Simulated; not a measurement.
# Al2O3: a O vacancy

What does a O vacancy do to the electrons of Al2O3? The defect is relaxed in a supercell and its densities are compared with the perfect crystal's.

Program: an electronic-structure code. Level of theory: DFT PBE, scalar-relativistic, plane waves, PAW. These are calculated values, not measurements.

### Step 1. The starting structure

Symmetry: R-3c, No. 167, trigonal system. The conventional cell has a = 4.761 Å, b = 4.761 Å, c = 12.996 Å, α = 90.00°, β = 90.00°, γ = 120.00°. Al (site symmetry 3) has 6 O at 1.85 to 1.97 Å as nearest neighbours. O (site symmetry 2) is surrounded by 4 Al at 1.85 to 1.97 Å.

Coordinates:

```
CELL_PARAMETERS angstrom
-4.76050 -2.74848 4.33187
4.76050 -2.74848 4.33187
0.00000 5.49695 4.33187
ATOMIC_POSITIONS crystal
Al 0.35216 0.35216 0.35216
Al 0.85216 0.85216 0.35216
Al 0.85216 0.35216 0.85216
Al 0.35216 0.85216 0.85216
Al 0.14784 0.14784 0.14784
Al 0.64784 0.64784 0.14784
Al 0.64784 0.14784 0.64784
Al 0.14784 0.64784 0.64784
Al 0.64784 0.14784 0.14784
Al 0.14784 0.64784 0.14784
Al 0.14784 0.14784 0.64784
Al 0.64784 0.64784 0.64784
Al 0.85216 0.35216 0.35216
Al 0.35216 0.85216 0.35216
Al 0.35216 0.35216 0.85216
Al 0.85216 0.85216 0.85216
O 0.09666 0.40334 0.25000
O 0.59666 0.90334 0.25000
O 0.59666 0.40334 0.75000
O 0.09666 0.90334 0.75000
O 0.25000 0.09666 0.40334
O 0.75000 0.59666 0.40334
O 0.75000 0.09666 0.90334
O 0.25000 0.59666 0.90334
O 0.40334 0.25000 0.09666
O 0.90334 0.75000 0.09666
O 0.90334 0.25000 0.59666
O 0.40334 0.75000 0.59666
O 0.90334 0.09666 0.25000
O 0.40334 0.59666 0.25000
O 0.40334 0.09666 0.75000
O 0.90334 0.59666 0.75000
O 0.75000 0.40334 0.09666
O 0.25000 0.90334 0.09666
O 0.25000 0.40334 0.59666
O 0.75000 0.90334 0.59666
O 0.59666 0.25000 0.40334
O 0.09666 0.75000 0.40334
O 0.09666 0.25000 0.90334
O 0.59666 0.75000 0.90334
```

The runs take a perfect supercell of 40 atoms; the defect goes to fractional position (0.097, 0.403, 0.250).

### Step 2. The perfect supercell

The input, input.yaml:

```yaml
crystal:
  lattice:
    - [-4.7605, -2.748476, 4.331867]
    - [4.7605, -2.748476, 4.331867]
    - [0.0, 5.496952, 4.331867]
  atoms:
    - { symbol: Al, position: [0.35216, 0.35216, 0.35216] }
    - { symbol: Al, position: [0.85216, 0.85216, 0.35216] }
    - { symbol: Al, position: [0.85216, 0.35216, 0.85216] }
    - { symbol: Al, position: [0.35216, 0.85216, 0.85216] }
    - { symbol: Al, position: [0.14784, 0.14784, 0.14784] }
    - { symbol: Al, position: [0.64784, 0.64784, 0.14784] }
    - { symbol: Al, position: [0.64784, 0.14784, 0.64784] }
    - { symbol: Al, position: [0.14784, 0.64784, 0.64784] }
    - { symbol: Al, position: [0.64784, 0.14784, 0.14784] }
    - { symbol: Al, position: [0.14784, 0.64784, 0.14784] }
    - { symbol: Al, position: [0.14784, 0.14784, 0.64784] }
    - { symbol: Al, position: [0.64784, 0.64784, 0.64784] }
    - { symbol: Al, position: [0.85216, 0.35216, 0.35216] }
    - { symbol: Al, position: [0.35216, 0.85216, 0.35216] }
    - { symbol: Al, position: [0.35216, 0.35216, 0.85216] }
    - { symbol: Al, position: [0.85216, 0.85216, 0.85216] }
    - { symbol: O, position: [0.09666, 0.40334, 0.25] }
    - { symbol: O, position: [0.59666, 0.90334, 0.25] }
    - { symbol: O, position: [0.59666, 0.40334, 0.75] }
    - { symbol: O, position: [0.09666, 0.90334, 0.75] }
    - { symbol: O, position: [0.25, 0.09666, 0.40334] }
    - { symbol: O, position: [0.75, 0.59666, 0.40334] }
    - { symbol: O, position: [0.75, 0.09666, 0.90334] }
    - { symbol: O, position: [0.25, 0.59666, 0.90334] }
    - { symbol: O, position: [0.40334, 0.25, 0.09666] }
    - { symbol: O, position: [0.90334, 0.75, 0.09666] }
    - { symbol: O, position: [0.90334, 0.25, 0.59666] }
    - { symbol: O, position: [0.40334, 0.75, 0.59666] }
    - { symbol: O, position: [0.90334, 0.09666, 0.25] }
    - { symbol: O, position: [0.40334, 0.59666, 0.25] }
    - { symbol: O, position: [0.40334, 0.09666, 0.75] }
    - { symbol: O, position: [0.90334, 0.59666, 0.75] }
    - { symbol: O, position: [0.75, 0.40334, 0.09666] }
    - { symbol: O, position: [0.25, 0.90334, 0.09666] }
    - { symbol: O, position: [0.25, 0.40334, 0.59666] }
    - { symbol: O, position: [0.75, 0.90334, 0.59666] }
    - { symbol: O, position: [0.59666, 0.25, 0.40334] }
    - { symbol: O, position: [0.09666, 0.75, 0.40334] }
    - { symbol: O, position: [0.09666, 0.25, 0.90334] }
    - { symbol: O, position: [0.59666, 0.75, 0.90334] }
basis:
  ecutwfc: 420
  fft_grid_basis: typed
kpoints:
  mp_grid: { grid: [3, 3, 3] }
hamiltonian:
  xc: pbe
  pseudopotentials: { kind: paw }
scf:
  occupations: { method: gaussian, width: 0.05 }
output:
  forces: true
  stress: false
  eigenvalues: true
  bader: false
  write_density: true
  volumetric_format: npy
```

On the command line:

```
> dft run input.yaml --threads 4 --pin off --max-ram 10240MiB --backend cpu --events-out ev --progress --plain --runs-dir out
```

Log, cut to the lines that bear on the results:

```text
Warning: RAYON_NUM_THREADS=4 ignored (pool sized by the plan → 4); use --threads N
[...]
Pseudopotentials: kind: paw
Pseudopotential: Al, paw, valence charge 3, recommended cutoff 420 eV (normal), Al.paw
Pseudopotential: O, paw, valence charge 6, recommended cutoff 420 eV (normal), O.paw
Functional definition: PBE
[...]
Crystal: 40 atoms, lattice volume = 340.072 Å³
Basis set: ecut = 420 eV, 6681 PW (Γ), exchange–correlation on 96×96×96 points (8 copies of the dense FFT grid, shifted against one another)
Bands: 136, of which v1, the nominal top of the filled ones, is band 96 counted from 1 (95 counted from 0)
Symmetry: 48 space group operations
Space group: R-3c (ITA 167), of the structure as read, at distance tolerance 7.0e-5 Å
[...]
SCF iter   6: F=-22278.201977 eV  HF=-22278.201977 eV  |F-HF|=5.48e-9  |Δ(HF+E_count)|=   9.98e-8  Δρ=1.99e-6  dr2=7.92e-9  ethr=5.21e-11  ⟨swp⟩=10.8  Hψ=2888  notcnv=0
[...]
SCF converged after 6 iterations
Free energy (F): -22278.201977 eV
[...]
E sigma→0 (E₀):  -22278.201977 eV
Fermi energy:    10.859325 eV
[...]
--- Forces (eV/Å), atoms counted from 1 ---
  atom   1  Al    -0.00000000     0.00000000    -0.02897938
  atom   2  Al    -0.00000000     0.00000000    -0.02897938
  atom   3  Al    -0.00000000    -0.00000000    -0.02897938
  atom   4  Al    -0.00000000     0.00000000    -0.02897938
  atom   5  Al    -0.00000000    -0.00000000     0.02897938
  atom   6  Al    -0.00000000    -0.00000000     0.02897938
  atom   7  Al    -0.00000000    -0.00000000     0.02897938
  atom   8  Al    -0.00000000    -0.00000000     0.02897938
[...]
--- Band table (eV; the first three rows and the last of 6) ---
[...]
```

Run time: 5 s. Hardware: 4 threads of Arm Neoverse V1, shared host; peak memory 1.3 GiB.

(Continued in part 2 of 4.)
